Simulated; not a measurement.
# Ga2O3: a relaxation, part 3 of 3

The task: find the equilibrium cell of Ga2O3.

DFT LDA, scalar-relativistic, plane waves, PAW.

## Step 4: Full relaxation

File input.yaml:

```yaml
crystal:
  lattice:
    - [1.3811486483, -4.5891296277, 0.0]
    - [1.3811486483, 4.5891296277, 0.0]
    - [0.0, 0.0, 7.0593556887]
  atoms:
    - { symbol: Ga, position: [0.2486411876, 0.7513588124, 0.75] }
    - { symbol: Ga, position: [0.7513588124, 0.2486411876, 0.25] }
    - { symbol: Ga, position: [0.0, 0.0, 0.0] }
    - { symbol: Ga, position: [0.0, 0.0, 0.5] }
    - { symbol: O, position: [0.3615469423, 0.6384530577, 0.4258473531] }
    - { symbol: O, position: [0.6384530577, 0.3615469423, 0.5741526469] }
    - { symbol: O, position: [0.6384530577, 0.3615469423, 0.9258473531] }
    - { symbol: O, position: [0.3615469423, 0.6384530577, 0.0741526469] }
    - { symbol: O, position: [0.1048053425, 0.8951946575, 0.25] }
    - { symbol: O, position: [0.8951946575, 0.1048053425, 0.75] }
basis:
  ecutwfc: 420
kpoints:
  mp_grid: { grid: [10, 10, 4] }
hamiltonian:
  xc: lda
scf:
  occupations: { method: gaussian, width: 0.02 }
output:
  forces: true
  stress: true
  eigenvalues: true
  write_density: true
  write_potential: true
  elf: true
  volumetric_format: npy
relax:
  adjacent_minimum: "off"
  f_tol: 0.005
  max_steps: 80
  cell: { stress_tol: 0.05 }
```

Run with:

```console
> dft run input.yaml --threads 2 --pin off --max-ram 5120MiB --backend cpu --events-out ev --progress --plain --runs-dir out
```

The log of the run:

```text
Warning: RAYON_NUM_THREADS=2 ignored (pool sized by the plan → 2); use --threads N
Engine: dft, x86_64-unknown-linux-gnu
Pseudopotentials: kind: paw
Pseudopotential: Ga, paw, valence charge 13, recommended cutoff 420 eV (normal), Ga.paw
Pseudopotential: O, paw, valence charge 6, recommended cutoff 420 eV (normal), O.paw
Functional definition: SPW92
  exchange = slater_x
  correlation = pw_c
Crystal: 10 atoms, lattice volume = 89.488 Å³
Basis set: ecut = 420 eV, 1737 PW (Γ)
Bands: 54, of which v1, the nominal top of the filled ones, is band 44 counted from 1 (43 counted from 0)
Symmetry: 8 space group operations
Space group: Cmcm (ITA 63), of the structure as read, at distance tolerance 4.5e-5 Å
k-points: 93 of 400
Non-local potential: Ga, projectors of the file, l = 0: 2, l = 1: 2, l = 2: 3, l = 3: 1
Non-local potential: O, projectors of the file, l = 0: 2, l = 1: 2, l = 2: 1
PAW form: soft (Blöchl's): semilocal exchange-correlation on the pseudo side does not see the compensation charge
PAW frozen core: Ga, regenerated for the run's functional, and the local potential with it (the file was generated under x = pbe(κ = 0.804, μ = 0.2195149727645171), c = pbe(β = 0.06672455060314922))
PAW frozen core: O, regenerated for the run's functional, and the local potential with it (the file was generated under x = pbe(κ = 0.804, μ = 0.2195149727645171), c = pbe(β = 0.06672455060314922))
PAW one-centre angular grid: Ga, 590 points (default); XC on 64 Gauss nodes
PAW one-centre angular grid: O, 110 points (default); XC on 64 Gauss nodes
Initial density: superposition of atomic densities (neutral atoms: chi_scale 0, normalization atom), corrected by the library's trained network
Initial wavefunctions: pseudopotential atomic-orbital guess
Functional: x = slater, c = lda
SCF iter   1: F=—  HF=-18161.483045 eV  |F-HF|=—  |Δ(HF+E_count)|=         —  Δρ=1.99e-2  dr2=2.82e-1  ethr=1.77e-3  ⟨swp⟩=6.3  Hψ=18436  notcnv=0  defer=7
preconditioner: auto → Resta (q_TF=auto, 2.721 Å⁻¹)  ε∞=5.2  [insulator: Δε(μ)=1.622 eV  Ē_g=17.965 eV  σ=0.020 eV  W_gap=1.00  n_scr=28 (ndim 8)  ℏωp=36.8 eV  f_vac=0.000  D(μ)=0.00/eV (n_scr^D=0)  ε∞_Penn≈5.2]
SCF iter   2: F=—  HF=-18161.398725 eV  |F-HF|=—  |Δ(HF+E_count)|=   8.43e-2  Δρ=4.27e-3  dr2=8.10e-3  ethr=3.21e-4  ⟨swp⟩=2.0  Hψ=7515  notcnv=0  defer=475
SCF iter   3: F=—  HF=-18161.396685 eV  |F-HF|=—  |Δ(HF+E_count)|=   2.04e-3  Δρ=1.99e-3  dr2=1.81e-3  ethr=9.20e-6  ⟨swp⟩=2.6  Hψ=8133  notcnv=0  defer=475
SCF iter   4: F=—  HF=-18161.396273 eV  |F-HF|=—  |Δ(HF+E_count)|=   4.12e-4  Δρ=4.64e-4  dr2=1.10e-4  ethr=2.06e-6  ⟨swp⟩=2.0  Hψ=7737  notcnv=0  defer=475
SCF iter   5: F=—  HF=-18161.396165 eV  |F-HF|=—  |Δ(HF+E_count)|=   1.08e-4  Δρ=1.28e-4  dr2=8.95e-6  ethr=1.25e-7  ⟨swp⟩=2.0  Hψ=8417  notcnv=0  defer=475
SCF iter   6: F=—  HF=-18161.396165 eV  |F-HF|=—  |Δ(HF+E_count)|=   3.41e-7  Δρ=1.79e-5  dr2=2.42e-7  ethr=1.02e-8  ⟨swp⟩=2.4  Hψ=8771  notcnv=0  defer=475
SCF iter   7: F=—  HF=-18161.396165 eV  |F-HF|=—  |Δ(HF+E_count)|=   3.14e-9  Δρ=9.80e-6  dr2=6.66e-8  ethr=1.14e-10  ⟨swp⟩=13.8  Hψ=36990  notcnv=0
SCF iter   8: F=-18161.396165 eV  HF=-18161.396165 eV  |F-HF|=5.78e-9  |Δ(HF+E_count)|=   5.46e-8  Δρ=3.55e-6  dr2=9.25e-9  ethr=7.56e-11  ⟨swp⟩=8.2  Hψ=32261  notcnv=0
SCF 1 converged in 8 iterations: F = -18161.396165 eV  dr2 = 9.25e-9
relax step   1: F+E_penalty+E_count = -18161.39616486 eV  Δ(F+E_penalty+E_count) = +0.000e0 eV  max|allowed force component| = 2.904e-2 eV/Å  Δτ_max = 0.0000 Å  P = +0.039 GPa  Ω = 89.488 Å³  (8 SCF iters, dr2 threshold 1.00e-7 eV, accepted)
Crystal: 10 atoms, lattice volume = 89.484 Å³
Initial density: handed on by an earlier stage of this run
Initial wavefunctions: those handed on with the density
iter 1 solved again at ethr=4.58e-9 eV; its pass at ethr=3.10e-3 eV (dr2=4.03e-6 eV) is discarded
SCF iter   1: F=—  HF=-18161.396274 eV  |F-HF|=—  |Δ(HF+E_count)|=         —  Δρ=1.22e-4  dr2=4.67e-6  ethr=4.58e-9  ⟨swp⟩=3.0  Hψ=19815  notcnv=0
preconditioner: auto → Resta (q_TF=auto, 2.721 Å⁻¹)  ε∞=5.2  [insulator: Δε(μ)=1.790 eV  Ē_g=18.017 eV  σ=0.020 eV  W_gap=1.00  n_scr=28 (ndim 8)  ℏωp=36.8 eV  f_vac=0.000  D(μ)=0.00/eV (n_scr^D=0)  ε∞_Penn≈5.2]
SCF iter   2: F=—  HF=-18161.396272 eV  |F-HF|=—  |Δ(HF+E_count)|=   1.42e-6  Δρ=6.13e-5  dr2=1.25e-6  ethr=4.58e-9  ⟨swp⟩=2.6  Hψ=7206  notcnv=0
SCF iter   3: F=-18161.396272 eV  HF=-18161.396272 eV  |F-HF|=4.27e-8  |Δ(HF+E_count)|=   3.68e-7  Δρ=1.01e-5  dr2=7.35e-8  ethr=1.25e-10  ⟨swp⟩=6.9  Hψ=34840  notcnv=0
SCF 2 converged in 3 iterations: F = -18161.396272 eV  dr2 = 7.35e-8
relax step   2: F+E_penalty+E_count = -18161.39627208 eV  Δ(F+E_penalty+E_count) = -1.072e-4 eV  max|allowed force component| = 2.597e-2 eV/Å  Δτ_max = 0.0004 Å  P = +0.026 GPa  Ω = 89.484 Å³  energy of the carried Pulay correction = +2.969e-5 eV  (3 SCF iters, dr2 threshold 1.10e-7 eV, accepted)
Crystal: 10 atoms, lattice volume = 89.460 Å³
iter 1 solved again at ethr=2.24e-8 eV; its pass at ethr=3.10e-3 eV (dr2=1.97e-5 eV) is discarded
SCF iter   1: F=—  HF=-18161.396575 eV  |F-HF|=—  |Δ(HF+E_count)|=         —  Δρ=2.52e-4  dr2=2.10e-5  ethr=2.24e-8  ⟨swp⟩=2.1  Hψ=19335  notcnv=0
preconditioner: auto → Resta (q_TF=auto, 2.721 Å⁻¹)  ε∞=5.2  [insulator: Δε(μ)=1.785 eV  Ē_g=18.017 eV  σ=0.020 eV  W_gap=1.00  n_scr=28 (ndim 8)  ℏωp=36.8 eV  f_vac=0.000  D(μ)=0.00/eV (n_scr^D=0)  ε∞_Penn≈5.2]
SCF iter   2: F=—  HF=-18161.396570 eV  |F-HF|=—  |Δ(HF+E_count)|=   5.18e-6  Δρ=1.29e-4  dr2=6.00e-6  ethr=2.24e-8  ⟨swp⟩=2.2  Hψ=7018  notcnv=0
SCF iter   3: F=—  HF=-18161.396568 eV  |F-HF|=—  |Δ(HF+E_count)|=   1.62e-6  Δρ=4.66e-5  dr2=1.40e-6  ethr=6.82e-9  ⟨swp⟩=2.1  Hψ=6887  notcnv=0
SCF iter   4: F=—  HF=-18161.396568 eV  |F-HF|=—  |Δ(HF+E_count)|=   3.79e-7  Δρ=8.93e-6  dr2=4.40e-8  ethr=1.59e-9  ⟨swp⟩=2.5  Hψ=8659  notcnv=0
SCF iter   5: F=-18161.396568 eV  HF=-18161.396568 eV  |F-HF|=3.36e-9  |Δ(HF+E_count)|=   9.75e-9  Δρ=3.41e-6  dr2=5.60e-9  ethr=4.79e-11  ⟨swp⟩=7.8  Hψ=29326  notcnv=0
SCF 3 converged in 5 iterations: F = -18161.396568 eV  dr2 = 5.60e-9
relax step   3: F+E_penalty+E_count = -18161.39656766 eV  Δ(F+E_penalty+E_count) = -2.956e-4 eV  max|allowed force component| = 1.048e-2 eV/Å  Δτ_max = 0.0016 Å  P = -0.006 GPa  Ω = 89.460 Å³  energy of the carried Pulay correction = +2.115e-4 eV  (5 SCF iters, dr2 threshold 4.21e-8 eV, accepted)
[... 9 lines left out ...]
relax step   4: F+E_penalty+E_count = -18161.39677676 eV  Δ(F+E_penalty+E_count) = -2.091e-4 eV  max|allowed force component| = 2.292e-3 eV/Å  Δτ_max = 0.0012 Å  P = +0.017 GPa  Ω = 89.435 Å³  energy of the carried Pulay correction = +4.017e-4 eV  (5 SCF iters, dr2 threshold 6.86e-9 eV, accepted)
[... 8 lines left out ...]
relax step   5: F+E_penalty+E_count = -18161.39630734 eV  Δ(F+E_penalty+E_count) = +4.694e-4 eV  max|allowed force component| = 2.345e-3 eV/Å  Δτ_max = 0.0000 Å  P = +0.009 GPa  Ω = 89.435 Å³  stress off target by 6.38e-2 GPa  SCF on the basis re-selected at this cell (its energy is not comparable with the rows above)  (4 SCF iters)
[... 9 lines left out ...]
relax step   6: F+E_penalty+E_count = -18161.39617853 eV  Δ(F+E_penalty+E_count) = +1.288e-4 eV  max|allowed force component| = 1.592e-3 eV/Å  Δτ_max = 0.0002 Å  P = -0.021 GPa  Ω = 89.451 Å³  energy of the carried Pulay correction = -1.354e-4 eV  (4 SCF iters, dr2 threshold 1.02e-8 eV, accepted)
iter 1 solved again at ethr=2.12e-8 eV; its pass at ethr=3.10e-3 eV (dr2=1.87e-5 eV) is discarded
SCF iter   1: F=—  HF=-18161.396296 eV  |F-HF|=—  |Δ(HF+E_count)|=         —  Δρ=4.65e-6  dr2=6.73e-9  ethr=2.12e-8  ⟨swp⟩=3.5  Hψ=33325  notcnv=0
SCF iter   2: F=—  HF=-18161.396294 eV  |F-HF|=—  |Δ(HF+E_count)|=   2.42e-6  Δρ=2.49e-6  dr2=2.21e-9  ethr=7.65e-12  ⟨swp⟩=2.9  Hψ=9496  notcnv=0
SCF iter   3: F=—  HF=-18161.396294 eV  |F-HF|=—  |Δ(HF+E_count)|=  4.51e-10  Δρ=1.01e-6  dr2=7.63e-10  ethr=2.51e-12  ⟨swp⟩=2.4  Hψ=9225  notcnv=0
SCF iter   4: F=-18161.396294 eV  HF=-18161.396294 eV  |F-HF|=3.64e-12  |Δ(HF+E_count)|=  2.04e-10  Δρ=2.52e-7  dr2=3.15e-11  ethr=1.00e-12  ⟨swp⟩=4.5  Hψ=26403  notcnv=0
SCF 7 converged in 4 iterations: F = -18161.396294 eV  dr2 = 3.15e-11
relax step   7: F+E_penalty+E_count = -18161.39629356 eV  Δ(F+E_penalty+E_count) = -1.150e-4 eV  max|allowed force component| = 1.644e-3 eV/Å  Δτ_max = 0.0000 Å  P = -0.020 GPa  Ω = 89.451 Å³  stress off target by 2.64e-2 GPa  SCF on the basis re-selected at this cell (its energy is not comparable with the rows above)  (4 SCF iters)
basis re-selected at this cell: Δ(F+E_penalty+E_count) = -1.150e-4 eV, ΔP = +0.001 GPa vs the last step (what re-selecting the basis moved, of the pressure what is left beyond the Pulay correction that the steps carried, after the strain that the cell walked since its last selection, with what the two solves' SCF thresholds leave and, on support functions, any second-order correction that the steps lacked; it is no measure of the basis error at this ecutwfc). This SCF's stress stands 2.64e-2 GPa from its target on what of the cell is left free (relax.cell.stress_tol is 5.00e-2 GPa) and its largest allowed force component is 1.64e-3 eV/Å (relax.f_tol is 5.00e-3 eV/Å): within both
SCF converged after 4 iterations
Free energy (F): -18161.396294 eV
Harris-Foulkes:  -18161.396294 eV  (|F-HF|=3.64e-12)
Internal energy: -18161.396294 eV  (E = F + TS)
E sigma→0 (E₀):  -18161.396294 eV
Fermi energy:    11.728313 eV
--- Per-component energies (eV) ---
  E_band       = 81.605661
  E_kinetic    = 1522.640425
  E_local      = -7903.800975  (includes V_loc(G=0)·N_el)
  E_nonlocal   = 2043.169578
  E_hartree    = 3579.981622
  E_xc         = -706.480368
  E_vxc        = -790.762567  (∫ρ·V_xc dr)
  E_paw        = -8577.209187  (= ΣΔE_a)
  E_vpaw       = -1949.618976  (= ΣTr[D̂ρ^β])
  E_aug_tail   = 0.014843  (compensation charges beyond the density's cutoff)
  E_ewald      = -8127.207680
  E_core_change = 7.495449  (= ΣΔE_core)
  E_smearing   = -0.000000  (= −TS)
  E_closure    = -0.000000  (closes the sum)
  Σ components = -18161.396294   (vs F -18161.396294, Δ=0.00e0)
--- Forces (eV/Å), atoms counted from 1 ---
  atom   1  Ga     0.00000000     0.00164413    -0.00000000
  atom   2  Ga    -0.00000000    -0.00164413     0.00000000
  atom   3  Ga    -0.00000000     0.00000000    -0.00000000
  atom   4  Ga    -0.00000000    -0.00000000     0.00000000
  atom   5  O     -0.00000000    -0.00055363    -0.00036726
  atom   6  O      0.00000000     0.00055363     0.00036726
  atom   7  O      0.00000000     0.00055363    -0.00036726
  atom   8  O     -0.00000000    -0.00055363     0.00036726
  atom   9  O      0.00000000    -0.00012846    -0.00000000
  atom  10  O     -0.00000000     0.00012846     0.00000000
  max |Σ_I F_I| component: 1.43e-17 eV/Å
--- Stress (GPa, compression-positive) ---
       -0.026384       0.000000      -0.000000
        0.000000      -0.024124       0.000000
       -0.000000       0.000000      -0.009736
  P = ⅓ Tr σ = -0.0201 GPa (-0.201 kbar)
--- Band table (eV; the first three rows and the last of 93) ---
  k-point 0: bands = ["-9.0422", "-7.6366", "-7.5417", "-6.7795", "-6.6366", "-6.0550", "-3.1258", "-3.0405", "-2.9760", "-2.8937", "-2.8796", "-2.8635", "-2.8318", "-2.7573", "-2.6897", "-2.6621", "-2.6546", "-2.5651", "-2.5088", "-2.4626", "-2.4218", "-2.3873", "-2.2640", "-2.2528", "-2.2473", "-1.6148", "2.8455", "4.3122", "4.5938", "5.2333", "6.5839", "6.6352", "7.2698", "8.6720", "8.6890", "8.9763", "9.1745", "9.1752", "9.2665", "9.8000", "9.8787", "9.9214", "10.2830", "10.7863", "12.6213", "15.2781", "17.2907", "18.4863", "18.9803", "19.5563", "20.7237", "20.9344", "21.3568", "21.4358"]
  k-point 1: bands = ["-8.9322", "-8.1390", "-7.1297", "-6.8087", "-6.5476", "-6.1201", "-3.1191", "-3.0671", "-2.9328", "-2.8805", "-2.8778", "-2.8671", "-2.8209", "-2.7746", "-2.7693", "-2.7333", "-2.5658", "-2.5428", "-2.5003", "-2.4680", "-2.3942", "-2.3463", "-2.2617", "-2.2498", "-2.2138", "-1.7174", "2.8691", "3.5861", "5.1575", "5.5810", "5.9805", "7.2465", "7.9620", "8.1325", "8.7285", "8.7497", "9.0788", "9.1427", "9.5406", "9.8118", "9.8692", "9.9152", "9.9505", "10.2856", "13.3143", "15.1426", "17.2047", "18.4039", "18.9138", "19.7671", "20.6412", "20.8704", "21.3643", "21.5003"]
  k-point 2: bands = ["-8.6157", "-8.6157", "-6.9023", "-6.9023", "-6.3133", "-6.3133", "-3.0992", "-3.0992", "-2.8731", "-2.8731", "-2.8551", "-2.8551", "-2.8290", "-2.8290", "-2.7958", "-2.7958", "-2.5348", "-2.5348", "-2.4827", "-2.4827", "-2.3496", "-2.3496", "-2.2559", "-2.2559", "-1.9786", "-1.9786", "3.0655", "3.0655", "5.3721", "5.3721", "6.8636", "6.8636", "8.2966", "8.2966", "8.8640", "8.8640", "8.9431", "8.9431", "9.3325", "9.3325", "9.9300", "9.9300", "9.9354", "9.9354", "14.4120", "14.4120", "17.6053", "17.6053", "19.5676", "19.5676", "20.6867", "20.6867", "21.4408", "21.4408"]
  k-point 92: bands = ["-7.9347", "-7.9347", "-7.5848", "-7.5848", "-6.5289", "-6.5289", "-3.0945", "-3.0945", "-2.8876", "-2.8876", "-2.8767", "-2.8767", "-2.8059", "-2.8059", "-2.7802", "-2.7802", "-2.5551", "-2.5551", "-2.4834", "-2.4834", "-2.3930", "-2.3930", "-2.2590", "-2.2590", "-1.9118", "-1.9118", "3.4848", "3.4848", "5.4823", "5.4823", "6.7941", "6.7941", "8.0639", "8.0639", "8.4576", "8.4576", "8.8894", "8.8894", "9.7529", "9.7529", "10.0236", "10.0236", "10.1521", "10.1521", "15.4952", "15.4952", "16.8084", "16.8084", "17.8687", "17.8687", "22.1250", "22.1250", "22.7486", "22.7486"]
--- Relaxed structure (5 steps of the walk, 5 accepted, 2 SCFs on fresh bases) ---
  F+E_penalty+E_count = -18161.39629356 eV   max|allowed force component| = 1.644e-3 eV/Å   (the final SCF, on the basis selected at the relaxed cell)
  cell:  # Å, volume = 89.4513 Å³
    - [1.3813981014905683, -4.591270228081013, 5.879882432202186e-35]
    - [1.3813981014905683, 4.591270228081013, 2.6874653670498954e-34]
    - [8.37078329881217e-34, 1.6147894023240497e-34, 7.051879836581536]
  atoms:
    - { symbol: Ga, position: [0.24864939745965903, 0.7513506025403409, 0.75] }
    - { symbol: Ga, position: [0.7513506025403409, 0.24864939745965903, 0.25] }
    - { symbol: Ga, position: [-1.7719081728612676e-21, 1.771908172861208e-21, 1.151877969069825e-21] }
    - { symbol: Ga, position: [-1.771908172861217e-21, 1.7719081728612593e-21, 0.5] }
    - { symbol: O, position: [0.36138112791216886, 0.6386188720878312, 0.4259544249864241] }
    - { symbol: O, position: [0.6386188720878312, 0.36138112791216886, 0.5740455750135759] }
    - { symbol: O, position: [0.6386188720878312, 0.36138112791216886, 0.9259544249864242] }
    - { symbol: O, position: [0.36138112791216886, 0.6386188720878312, 0.07404557501357588] }
    - { symbol: O, position: [0.10452311814072934, 0.8954768818592707, 0.25] }
    - { symbol: O, position: [0.8954768818592707, 0.10452311814072934, 0.75] }
```

Run time: 1.9 min. Hardware: 2 threads of Intel Xeon at 2.70GHz, shared host; peak memory 0.66 GiB.

Step by step:

| step | E - E(step 1) (eV/cell) | largest force component (eV/Å) | pressure (GPa) | volume (Å³) |
| --- | --- | --- | --- | --- |
| 1 | 0.0000 | 0.0290 | 0.04 | 89.49 |
| 2 | -0.0001 | 0.0260 | 0.03 | 89.48 |
| 3 | -0.0004 | 0.0105 | -0.01 | 89.46 |
| 4 | -0.0006 | 0.0023 | 0.02 | 89.44 |
| 5 | -0.0001 | 0.0023 | 0.01 | 89.44 |
| 6 | 0.0000 | 0.0016 | -0.02 | 89.45 |
| 7 | -0.0001 | 0.0016 | -0.02 | 89.45 |

Step 1 is the start. Steps 5, 7 each repeat the geometry before them on a plane-wave basis chosen anew, so the energy can jump there without any move.

Lengths and angles in the start's conventional setting:

|  | before | after | change |
| --- | --- | --- | --- |
| a (Å) | 2.762 | 2.763 | 0.0 % |
| b (Å) | 9.178 | 9.183 | 0.0 % |
| c (Å) | 7.059 | 7.052 | -0.1 % |
| volume (Å³/atom) | 8.95 | 8.95 | 0.0 % |
| shortest distance (Å) | 1.928 | 1.930 | +0.1 % |
| space group (0.01 Å) | Cmcm | Cmcm | same |

Forces and stress were held to the start's 8 operations: a distortion of lower symmetry was not tested.

Axes a, b and c in the maps are those of this run's conventional cell (a, b, c = 2.763, 9.183, 7.052 Å).

Density in a lattice plane of the grid's cell (edges 9.18 and 7.05 Å, at 0.000 of the third edge), which holds Ga and O.

Ten even steps from '0' (0.05 e/Å³) to '9' (53.03 e/Å³):
```
100000001100000000000000
000000000000000000000000
000000000000000000100000
001100000000000002820000
000000000000000000100000
000000000000000000000000
100000001100000000000000
920000000000000000000002
100000000000000110000000
000000000000000000000000
000000100000000000000000
000002820000000000000110
000000100000000000000000
000000000000000000000000
100000000000000110000000
920000000000000000000002
```
Columns run along the first of these edges and rows up along the second, over one cell in 24 and 16 even steps from the bottom left corner. Atoms in the plane (fractional): Ga at (0.75, 0.75), Ga at (0.25, 0.25), Ga at (0.00, 0.00), Ga at (1.00, 0.50), O at (0.64, 0.43), O at (0.36, 0.57), O at (0.36, 0.93), O at (0.64, 0.07), O at (0.90, 0.25), O at (0.10, 0.75).

ELF in the same plane.

Ten even steps from '0' (0.02) to '9' (0.86):
```
011100497486113563000111
136630288896100011111111
499883136752000011001100
694485100000000110301100
499883136752000011001100
136630288896100011111111
011100497486113563000111
401000289984148998200010
011100036531168479400111
111111111000169888203663
400110011000025763138899
600110301100000000158449
400110011000025763138899
111111111000169888203663
011100036531168479400111
401000289984148998200010
```
Columns run along the first of these edges and rows up along the second, over one cell in 24 and 16 even steps from the bottom left corner. Atoms in the plane (fractional): Ga at (0.75, 0.75), Ga at (0.25, 0.25), Ga at (0.00, 0.00), Ga at (1.00, 0.50), O at (0.64, 0.43), O at (0.36, 0.57), O at (0.36, 0.93), O at (0.64, 0.07), O at (0.90, 0.25), O at (0.10, 0.75).

Both are smooth fields of the valence electrons: close to the nuclei they are not physical.

Outside the cores ELF peaks at 0.87 in the shell around O, 0.6 Å from O.

## Step 5: Results

The summary covers parts 1 to 3. Changes of volume or cell count from the first structure of part 1.

| quantity | value |
| --- | --- |
| relaxed cell (conventional) | a = 2.763 Å, b = 9.183 Å, c = 7.052 Å, α = 90.00°, β = 90.00°, γ = 90.00° |
| space group (0.01 Å) | Cmcm (No. 63) |
| volume | 8.95 Å³/atom |
| formation energy (elements from runs with the same settings, not shown) | -1.94 eV/atom |
| gap on the mesh | 1.79 eV |

In words: The relaxed volume is 7.3 % smaller than at the start.

The gaps are Kohn-Sham values of a semilocal functional, not quasiparticle or optical gaps. Such gaps usually fall short of the measured ones.
